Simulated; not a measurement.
# KCl: an energy map of one atom

The task, for KCl: map the energy of atom 2 (Cl) over a plane.

Program: an electronic-structure code. Level of theory: DFT r2SCAN, scalar-relativistic, plane waves, PAW. These are calculated values, not measurements.

### 1 The starting structure

The structure is cubic, space group Fm-3m (No. 225). The conventional cell has a = 6.312 Å, b = 6.312 Å, c = 6.312 Å, α = 90.00°, β = 90.00°, γ = 90.00°. Around K (site symmetry m-3m) lie 6 Cl at 3.16 Å. Cl (site symmetry m-3m) has 6 K at 3.16 Å in its first shell of neighbours.

As a file:

```
K Cl
1.0
     0.00000    3.15610    3.15610
     3.15610    0.00000    3.15610
     3.15610    3.15610    0.00000
K Cl
1 1
Direct
  0.00000 0.00000 0.00000
  0.50000 0.50000 0.50000
```

The structure comes from the Crystallography Open Database.

### 2 A first look at the start

Input file input.yaml:

```yaml
crystal:
  lattice:
    - [0.0, 3.1561, 3.1561]
    - [3.1561, 0.0, 3.1561]
    - [3.1561, 3.1561, 0.0]
  atoms:
    - { symbol: K, position: [0.0, 0.0, 0.0] }
    - { symbol: Cl, position: [0.5, 0.5, 0.5] }
basis:
  ecutwfc: 500
kpoints:
  mp_grid: { grid: [6, 6, 6] }
hamiltonian:
  xc: r2scan
scf:
  occupations: { method: gaussian, width: 0.1 }
output:
  forces: true
  stress: true
  eigenvalues: true
```

Started as:

```
> dft run input.yaml --threads 1 --pin off --max-ram 2560MiB --backend cpu --events-out ev --progress --plain --runs-dir out
```

The program printed (excerpt; [...] marks lines left out):

```text
Warning: RAYON_NUM_THREADS=1 ignored (pool sized by the plan → 1); use --threads N
[...]
Pseudopotentials: kind: paw
Pseudopotential: K, paw, valence charge 9, recommended cutoff 500 eV (meta_gga), K.paw
Pseudopotential: Cl, paw, valence charge 7, recommended cutoff 500 eV (meta_gga), Cl.paw
Functional definition: r2SCAN
[...]
Crystal: 2 atoms, lattice volume = 62.876 Å³
Basis set: ecut = 500 eV, 1639 PW (Γ), exchange–correlation on 144×144×144 points (64 copies of the dense FFT grid, shifted against one another)
Bands: 12, of which v1, the nominal top of the filled ones, is band 8 counted from 1 (7 counted from 0)
Symmetry: 48 space group operations
Space group: Fm-3m (ITA 225), of the structure as read, at distance tolerance 4.0e-5 Å
k-points: 16 of 216
[...]
SCF iter   1: F=—  HF=-2630.454973 eV  |F-HF|=—  |Δ(HF+E_count)|=         —  Δρ=3.86e-3  dr2=4.99e-3  dr2_τ=1.43e-3  ethr=1.77e-3  ⟨swp⟩=5.6  Hψ=1218  notcnv=0
[...]
SCF iter   6: F=-2630.472802 eV  HF=-2630.472802 eV  |F-HF|=5.61e-10  |Δ(HF+E_count)|=   2.31e-8  Δρ=2.32e-6  dr2=2.88e-9  dr2_τ=3.54e-10  ethr=1.27e-10  ⟨swp⟩=2.5  Hψ=813  notcnv=0
[...]
SCF converged after 6 iterations
Free energy (F): -2630.472802 eV
[...]
E sigma→0 (E₀):  -2630.472802 eV
Fermi energy:    3.271143 eV
[...]
--- Forces (eV/Å), atoms counted from 1 ---
  atom   1  K     -0.00000000    -0.00000000    -0.00000000
  atom   2  Cl     0.00000000    -0.00000000    -0.00000000
[...]
--- Stress (GPa, compression-positive) ---
       -0.170547       0.000000       0.000000
        0.000000      -0.170547       0.000000
       -0.000000       0.000000      -0.170547
  P = ⅓ Tr σ = -0.1705 GPa (-1.705 kbar)
--- Band table (eV; the first three rows and the last of 16) ---
  k-point 0: bands = ["-27.8447", "-12.2789", "-10.5355", "-10.5355", "-10.5355", "0.3735", "0.3735", "0.3735", "6.1669", "9.3835", "9.3835", "9.3835"]
[...]
```


The cell is taken as given, not relaxed at this level.

### 3 Zero of the scan

input.yaml: that of step 2 with these lines changed.

```diff
@@ -15,3 +15,3 @@
 scf:
-  occupations: { method: gaussian, width: 0.1 }
+  occupations: { method: gaussian, width: 0.05 }
 output:
```

Started as:

```
> dft run input.yaml --threads 1 --pin off --max-ram 2560MiB --backend cpu --events-out ev --progress --plain --runs-dir out
```

The program printed (excerpt; [...] marks lines left out):

```text
Warning: RAYON_NUM_THREADS=1 ignored (pool sized by the plan → 1); use --threads N
[...]
[... 4 set-up lines as earlier in the session ...]
[...]
Crystal: 2 atoms, lattice volume = 62.876 Å³
Basis set: ecut = 500 eV, 1639 PW (Γ), exchange–correlation on 144×144×144 points (64 copies of the dense FFT grid, shifted against one another)
Bands: 12, of which v1, the nominal top of the filled ones, is band 8 counted from 1 (7 counted from 0)
[... 2 set-up lines as earlier in the session ...]
k-points: 16 of 216
[...]
SCF iter   1: F=—  HF=-2630.454966 eV  |F-HF|=—  |Δ(HF+E_count)|=         —  Δρ=3.86e-3  dr2=4.99e-3  dr2_τ=1.43e-3  ethr=1.77e-3  ⟨swp⟩=6.1  Hψ=1250  notcnv=0
[...]
SCF iter   6: F=-2630.472802 eV  HF=-2630.472802 eV  |F-HF|=5.61e-10  |Δ(HF+E_count)|=   2.29e-8  Δρ=2.31e-6  dr2=2.86e-9  dr2_τ=3.52e-10  ethr=1.25e-10  ⟨swp⟩=2.5  Hψ=812  notcnv=0
[...]
SCF converged after 6 iterations
Free energy (F): -2630.472802 eV
[...]
E sigma→0 (E₀):  -2630.472802 eV
Fermi energy:    3.270432 eV
[...]
--- Forces (eV/Å), atoms counted from 1 ---
  atom   1  K     -0.00000000     0.00000000     0.00000000
  atom   2  Cl     0.00000000    -0.00000000    -0.00000000
[...]
--- Stress (GPa, compression-positive) ---
       -0.170547       0.000000       0.000000
        0.000000      -0.170547      -0.000000
        0.000000       0.000000      -0.170547
  P = ⅓ Tr σ = -0.1705 GPa (-1.705 kbar)
--- Band table (eV; the first three rows and the last of 16) ---
  k-point 0: bands = ["-27.8447", "-12.2789", "-10.5355", "-10.5355", "-10.5355", "0.3735", "0.3735", "0.3735", "6.1669", "9.3835", "9.3835", "9.3835"]
[...]
```


Reference values: F = -2630.4728 eV; pressure -0.17 GPa; largest force 0.000 eV/Å; gap on the mesh 5.79 eV.

### 4 The scan: an energy map of one atom

Atom 2 (Cl) is moved by p along (1.000, 0.000, 0.000) and q along (0.000, 1.000, 0.000) (Å), all else fixed; its images in the other cells move with it. Points alike by symmetry are run once.

### 5 p = -0.450, q = -0.450

input.yaml: that of step 3 with these lines changed.

```diff
@@ -7,3 +7,3 @@
     - { symbol: K, position: [0.0, 0.0, 0.0] }
-    - { symbol: Cl, position: [0.5, 0.5, 0.5] }
+    - { symbol: Cl, position: [0.5, 0.5, 0.3574189664] }
 basis:
```

Started as:

```
> dft run input.yaml --threads 1 --pin off --max-ram 2560MiB --backend cpu --events-out ev --progress --plain --runs-dir out
```

The program printed (excerpt; [...] marks lines left out):

```text
Warning: RAYON_NUM_THREADS=1 ignored (pool sized by the plan → 1); use --threads N
[...]
[... 4 set-up lines as earlier in the session ...]
[...]
Crystal: 2 atoms, lattice volume = 62.876 Å³
Basis set: ecut = 500 eV, 1639 PW (Γ), exchange–correlation on 144×144×144 points (64 copies of the dense FFT grid, shifted against one another)
Bands: 12, of which v1, the nominal top of the filled ones, is band 8 counted from 1 (7 counted from 0)
Symmetry: 4 space group operations
Space group: Imm2 (ITA 44), of the structure as read, at distance tolerance 4.0e-5 Å
k-points: 46 of 216 (time reversal used)
[...]
SCF iter   1: F=—  HF=-2630.131739 eV  |F-HF|=—  |Δ(HF+E_count)|=         —  Δρ=3.80e-3  dr2=4.46e-3  dr2_τ=2.70e-3  ethr=1.77e-3  ⟨swp⟩=6.3  Hψ=3884  notcnv=0
[...]
SCF iter   6: F=-2630.153794 eV  HF=-2630.153794 eV  |F-HF|=1.80e-9  |Δ(HF+E_count)|=   2.91e-8  Δρ=2.35e-6  dr2=1.34e-9  dr2_τ=5.50e-10  ethr=1.42e-10  ⟨swp⟩=2.2  Hψ=2122  notcnv=0
[...]
SCF converged after 6 iterations
Free energy (F): -2630.153794 eV
[...]
E sigma→0 (E₀):  -2630.153794 eV
Fermi energy:    3.184765 eV
[...]
--- Forces (eV/Å), atoms counted from 1 ---
  atom   1  K     -0.78927823    -0.78927823     0.00000000
  atom   2  Cl     0.78925924     0.78925924     0.00000000
[...]
--- Stress (GPa, compression-positive) ---
        4.617498      -1.925740      -0.000000
       -1.925740       4.617498       0.000000
        0.000000       0.000000      -0.752386
  P = ⅓ Tr σ = 2.8275 GPa (28.275 kbar)
--- Band table (eV; the first three rows and the last of 46) ---
  k-point 0: bands = ["-27.7275", "-12.4112", "-10.4724", "-10.4249", "-10.3588", "0.2410", "0.2463", "0.2632", "6.1064", "9.3027", "9.8495", "10.1295"]
[...]
```

It took 12 s on 1 thread of Arm Neoverse V1, shared host; peak memory 0.52 GiB.

### 6 At p = -0.450, q = 0.000

input.yaml: that of step 5 with these lines changed.

```diff
@@ -7,3 +7,3 @@
     - { symbol: K, position: [0.0, 0.0, 0.0] }
-    - { symbol: Cl, position: [0.5, 0.5, 0.3574189664] }
+    - { symbol: Cl, position: [0.5712905168, 0.4287094832, 0.4287094832] }
 basis:
```

Started as:

```
> dft run input.yaml --threads 1 --pin off --max-ram 2560MiB --backend cpu --events-out ev --progress --plain --runs-dir out
```

The program printed (excerpt; [...] marks lines left out):

```text
[...]
SCF converged after 6 iterations
Free energy (F): -2630.284179 eV
[...]
E sigma→0 (E₀):  -2630.284179 eV
Fermi energy:    3.233605 eV
[...]
--- Forces (eV/Å), atoms counted from 1 ---
  atom   1  K     -1.07160835    -0.00000000     0.00000000
  atom   2  Cl     1.07156369    -0.00000000     0.00000000
[...]
--- Stress (GPa, compression-positive) ---
        5.588358       0.000000       0.000000
        0.000000      -0.477023       0.000000
        0.000000       0.000000      -0.477023
  P = ⅓ Tr σ = 1.5448 GPa (15.448 kbar)
--- Band table (eV; the first three rows and the last of 30) ---
  k-point 0: bands = ["-27.7805", "-12.3785", "-10.4737", "-10.4737", "-10.4396", "0.2895", "0.2895", "0.3303", "6.1369", "9.5238", "9.6033", "9.6033"]
[...]
```

Run time: 9.4 s. Hardware: 1 thread of Arm Neoverse V1, shared host; peak memory 0.49 GiB.

### 7 At p = -0.450, q = -0.225

input.yaml: that of step 6 with these lines changed.

```diff
@@ -7,3 +7,3 @@
     - { symbol: K, position: [0.0, 0.0, 0.0] }
-    - { symbol: Cl, position: [0.5712905168, 0.4287094832, 0.4287094832] }
+    - { symbol: Cl, position: [0.5356452584, 0.4643547416, 0.3930642248] }
 basis:
```

Started as:

```
> dft run input.yaml --threads 1 --pin off --max-ram 2560MiB --backend cpu --events-out ev --progress --plain --runs-dir out
```

The program printed (excerpt; [...] marks lines left out):

```text
[...]
SCF converged after 6 iterations
Free energy (F): -2630.260106 eV
[...]
E sigma→0 (E₀):  -2630.260106 eV
Fermi energy:    3.220761 eV
[...]
--- Forces (eV/Å), atoms counted from 1 ---
  atom   1  K     -1.00384229    -0.23830413     0.00000000
  atom   2  Cl     1.00382262     0.23826499     0.00000000
[...]
--- Stress (GPa, compression-positive) ---
        5.318779      -0.861873       0.000000
       -0.861873       0.689668       0.000000
        0.000000       0.000000      -0.551899
  P = ⅓ Tr σ = 1.8188 GPa (18.188 kbar)
--- Band table (eV; the first three rows and the last of 68) ---
  k-point 0: bands = ["-27.7671", "-12.3823", "-10.4764", "-10.4616", "-10.4181", "0.2760", "0.2780", "0.3110", "6.1305", "9.3886", "9.6667", "9.8159"]
[...]
```

It took 17 s on 1 thread of Arm Neoverse V1, shared host; peak memory 0.55 GiB.

### 8 p = -0.225, q = 0.000

input.yaml: that of step 7 with these lines changed.

```diff
@@ -7,3 +7,3 @@
     - { symbol: K, position: [0.0, 0.0, 0.0] }
-    - { symbol: Cl, position: [0.5356452584, 0.4643547416, 0.3930642248] }
+    - { symbol: Cl, position: [0.5356452584, 0.4643547416, 0.4643547416] }
 basis:
```

Started as:

```
> dft run input.yaml --threads 1 --pin off --max-ram 2560MiB --backend cpu --events-out ev --progress --plain --runs-dir out
```

The program printed (excerpt; [...] marks lines left out):

```text
Warning: RAYON_NUM_THREADS=1 ignored (pool sized by the plan → 1); use --threads N
[...]
[... 4 set-up lines as earlier in the session ...]
[...]
Crystal: 2 atoms, lattice volume = 62.876 Å³
Basis set: ecut = 500 eV, 1639 PW (Γ), exchange–correlation on 144×144×144 points (64 copies of the dense FFT grid, shifted against one another)
Bands: 12, of which v1, the nominal top of the filled ones, is band 8 counted from 1 (7 counted from 0)
Symmetry: 8 space group operations
Space group: I4mm (ITA 107), of the structure as read, at distance tolerance 4.0e-5 Å
k-points: 30 of 216 (time reversal used)
[...]
SCF iter   1: F=—  HF=-2630.416759 eV  |F-HF|=—  |Δ(HF+E_count)|=         —  Δρ=3.85e-3  dr2=4.87e-3  dr2_τ=1.58e-3  ethr=1.77e-3  ⟨swp⟩=6.5  Hψ=2447  notcnv=0
[...]
SCF iter   6: F=-2630.435057 eV  HF=-2630.435057 eV  |F-HF|=1.05e-9  |Δ(HF+E_count)|=   2.59e-8  Δρ=2.39e-6  dr2=3.39e-9  dr2_τ=3.28e-10  ethr=1.16e-10  ⟨swp⟩=2.6  Hψ=1548  notcnv=0
[...]
SCF converged after 6 iterations
Free energy (F): -2630.435057 eV
[...]
E sigma→0 (E₀):  -2630.435057 eV
Fermi energy:    3.259044 eV
[...]
--- Forces (eV/Å), atoms counted from 1 ---
  atom   1  K     -0.36215997    -0.00000000     0.00000000
  atom   2  Cl     0.36211618    -0.00000000     0.00000000
[...]
--- Stress (GPa, compression-positive) ---
        1.133975       0.000000       0.000000
        0.000000      -0.254134       0.000000
        0.000000       0.000000      -0.254134
  P = ⅓ Tr σ = 0.2086 GPa (2.086 kbar)
--- Band table (eV; the first three rows and the last of 30) ---
  k-point 0: bands = ["-27.8283", "-12.2989", "-10.5200", "-10.5200", "-10.5133", "0.3528", "0.3528", "0.3575", "6.1606", "9.4189", "9.4392", "9.4392"]
[...]
```

Wall time 7.6 s (1 thread of Arm Neoverse V1, shared host); peak memory 0.49 GiB.

### 9 p = -0.225, q = -0.225

input.yaml: that of step 8 with these lines changed.

```diff
@@ -7,3 +7,3 @@
     - { symbol: K, position: [0.0, 0.0, 0.0] }
-    - { symbol: Cl, position: [0.5356452584, 0.4643547416, 0.4643547416] }
+    - { symbol: Cl, position: [0.5, 0.5, 0.4287094832] }
 basis:
@@ -20 +20,5 @@
   eigenvalues: true
+  write_density: true
+  write_potential: true
+  elf: true
+  volumetric_format: npy
```

Started as:

```
> dft run input.yaml --threads 1 --pin off --max-ram 2560MiB --backend cpu --events-out ev --progress --plain --runs-dir out
```

The program printed (excerpt; [...] marks lines left out):

```text
Warning: RAYON_NUM_THREADS=1 ignored (pool sized by the plan → 1); use --threads N
[...]
[... 4 set-up lines as earlier in the session ...]
[...]
Crystal: 2 atoms, lattice volume = 62.876 Å³
Basis set: ecut = 500 eV, 1639 PW (Γ), exchange–correlation on 144×144×144 points (64 copies of the dense FFT grid, shifted against one another)
Bands: 12, of which v1, the nominal top of the filled ones, is band 8 counted from 1 (7 counted from 0)
[... 2 set-up lines as earlier in the session ...]
k-points: 46 of 216 (time reversal used)
[...]
SCF iter   1: F=—  HF=-2630.381690 eV  |F-HF|=—  |Δ(HF+E_count)|=         —  Δρ=3.85e-3  dr2=4.85e-3  dr2_τ=1.71e-3  ethr=1.77e-3  ⟨swp⟩=6.5  Hψ=3780  notcnv=0
[...]
SCF iter   6: F=-2630.400462 eV  HF=-2630.400462 eV  |F-HF|=2.53e-9  |Δ(HF+E_count)|=   2.79e-8  Δρ=2.99e-6  dr2=5.42e-9  dr2_τ=6.36e-10  ethr=1.40e-10  ⟨swp⟩=5.8  Hψ=3610  notcnv=0
[...]
SCF converged after 6 iterations
Free energy (F): -2630.400462 eV
[...]
E sigma→0 (E₀):  -2630.400462 eV
Fermi energy:    3.247435 eV
[...]
--- Forces (eV/Å), atoms counted from 1 ---
  atom   1  K     -0.33345714    -0.33345714     0.00000000
  atom   2  Cl     0.33340457     0.33340457     0.00000000
[...]
--- Stress (GPa, compression-positive) ---
        1.011222      -0.358783      -0.000000
       -0.358783       1.011222       0.000000
        0.000000       0.000000      -0.335298
  P = ⅓ Tr σ = 0.5624 GPa (5.624 kbar)
--- Band table (eV; the first three rows and the last of 46) ---
  k-point 0: bands = ["-27.8127", "-12.3150", "-10.5127", "-10.5054", "-10.4877", "0.3340", "0.3346", "0.3407", "6.1542", "9.3649", "9.4971", "9.5808"]
[...]
```

It took 14 s on 1 thread of Arm Neoverse V1, shared host; peak memory 0.51 GiB.

The maps below are laid out on this run's own conventional cell (a, b, c = 4.463, 6.312, 4.463 Å).

Density in a lattice plane of the grid's cell (edges 4.46 and 4.46 Å, at 0.000 of the third edge), which holds K and Cl.

Ten even steps from ' ' (-0.02 e/Å³) to '@' (4.16 e/Å³):
```
@@@@%%++--..                          ..--++%%@@
%%##**==::                              ::==**##
====--::..                              ..::--==
......                                      ....
                                                
                                                
                    ..........                  
                ....::::::::::....              
              ....::--======--::....            
              ..::--==--::--==--::..            
              ..--==--..  ..--==--..            
              ..::==--..  ..--==::..            
              ..::--==------==--::..            
              ....::--======--::....            
                ....::::::::::....              
......              ..........              ....
====--::..                              ..::--==
%%##**--::                              ::--**##
@@@@%%++--..                          ..--++%%@@
@@@@@@**--..                          ..--**@@@@
```
Columns run along the first of these edges and rows up along the second, over one cell in 24 and 20 even steps from the bottom left corner. Atoms in the plane (fractional): K at (0.00, 0.00), Cl at (0.50, 0.43).

ELF in the same plane.

Values, 12 rows by 12 columns:
```
0.80 0.86 0.85 0.47 0.02 0.01 0.01 0.01 0.02 0.47 0.85 0.86
0.87 0.85 0.68 0.09 0.02 0.07 0.15 0.07 0.02 0.09 0.68 0.85
0.61 0.45 0.08 0.02 0.20 0.57 0.65 0.57 0.20 0.02 0.08 0.45
0.04 0.01 0.02 0.29 0.72 0.82 0.84 0.82 0.72 0.29 0.02 0.01
0.01 0.02 0.29 0.72 0.85 0.87 0.87 0.87 0.85 0.72 0.29 0.02
0.01 0.08 0.56 0.81 0.87 0.78 0.55 0.78 0.87 0.81 0.56 0.08
0.01 0.05 0.51 0.82 0.87 0.65 0.17 0.65 0.87 0.82 0.51 0.05
0.02 0.02 0.15 0.74 0.87 0.83 0.71 0.83 0.87 0.74 0.15 0.02
0.53 0.29 0.04 0.26 0.80 0.87 0.87 0.87 0.80 0.26 0.04 0.29
0.87 0.84 0.45 0.04 0.34 0.75 0.80 0.75 0.34 0.04 0.45 0.84
0.80 0.86 0.83 0.21 0.03 0.30 0.51 0.30 0.03 0.21 0.83 0.86
0.49 0.80 0.87 0.53 0.02 0.02 0.05 0.02 0.02 0.53 0.87 0.80
```
Columns run along the first of these edges and rows up along the second, over one cell in 12 and 12 even steps from the bottom left corner. Atoms in the plane (fractional): K at (0.00, 0.00), Cl at (0.50, 0.43).

Both are smooth fields of the valence electrons: close to the nuclei they are not physical.

The highest ELF values outside the cores: 0.88 in the shell around Cl, 0.8 Å from Cl.

### 10 Results of the scan

Energy above the undisturbed cell in eV/cell; points alike by symmetry are filled in, and a dash was not computed:

| p \ q | -0.450 | -0.225 | 0.000 | 0.225 | 0.450 |
| --- | --- | --- | --- | --- | --- |
| -0.450 | 0.319 | 0.213 | 0.189 | 0.213 | 0.319 |
| -0.225 | 0.213 | 0.072 | 0.038 | 0.072 | 0.213 |
| 0.000 | 0.189 | 0.038 | 0.000 | 0.038 | 0.189 |
| 0.225 | 0.213 | 0.072 | 0.038 | 0.072 | 0.213 |
| 0.450 | 0.319 | 0.213 | 0.189 | 0.213 | 0.319 |

Pressure in GPa:

```
 p \ q  -0.450  -0.225  0.000  0.225  0.450
-0.450     2.8     1.8    1.5    1.8    2.8
-0.225     1.8     0.6    0.2    0.6    1.8
 0.000     1.5     0.2   -0.2    0.2    1.5
 0.225     1.8     0.6    0.2    0.6    1.8
 0.450     2.8     1.8    1.5    1.8    2.8
```

Gap on the mesh in eV:

```csv
p \ q,-0.450,-0.225,0.000,0.225,0.450
-0.450,5.84,5.82,5.81,5.82,5.84
-0.225,5.82,5.81,5.80,5.81,5.82
0.000,5.81,5.80,5.79,5.80,5.81
0.225,5.82,5.81,5.80,5.81,5.82
0.450,5.84,5.82,5.81,5.82,5.84
```

### 11 Outcome

| quantity | value |
| --- | --- |
| highest point | 0.319 eV/cell at (p, q) = (-0.450, -0.450) |
| lowest point away from the origin | 0.038 eV/cell at (-0.225, 0.000) |

What this shows: The undisturbed cell is the lowest computed point. The gap on the mesh runs from 5.79 to 5.84 eV over the map.

These are semilocal Kohn-Sham gaps, which aren't the measured quantity. Such gaps usually fall short of the measured ones.
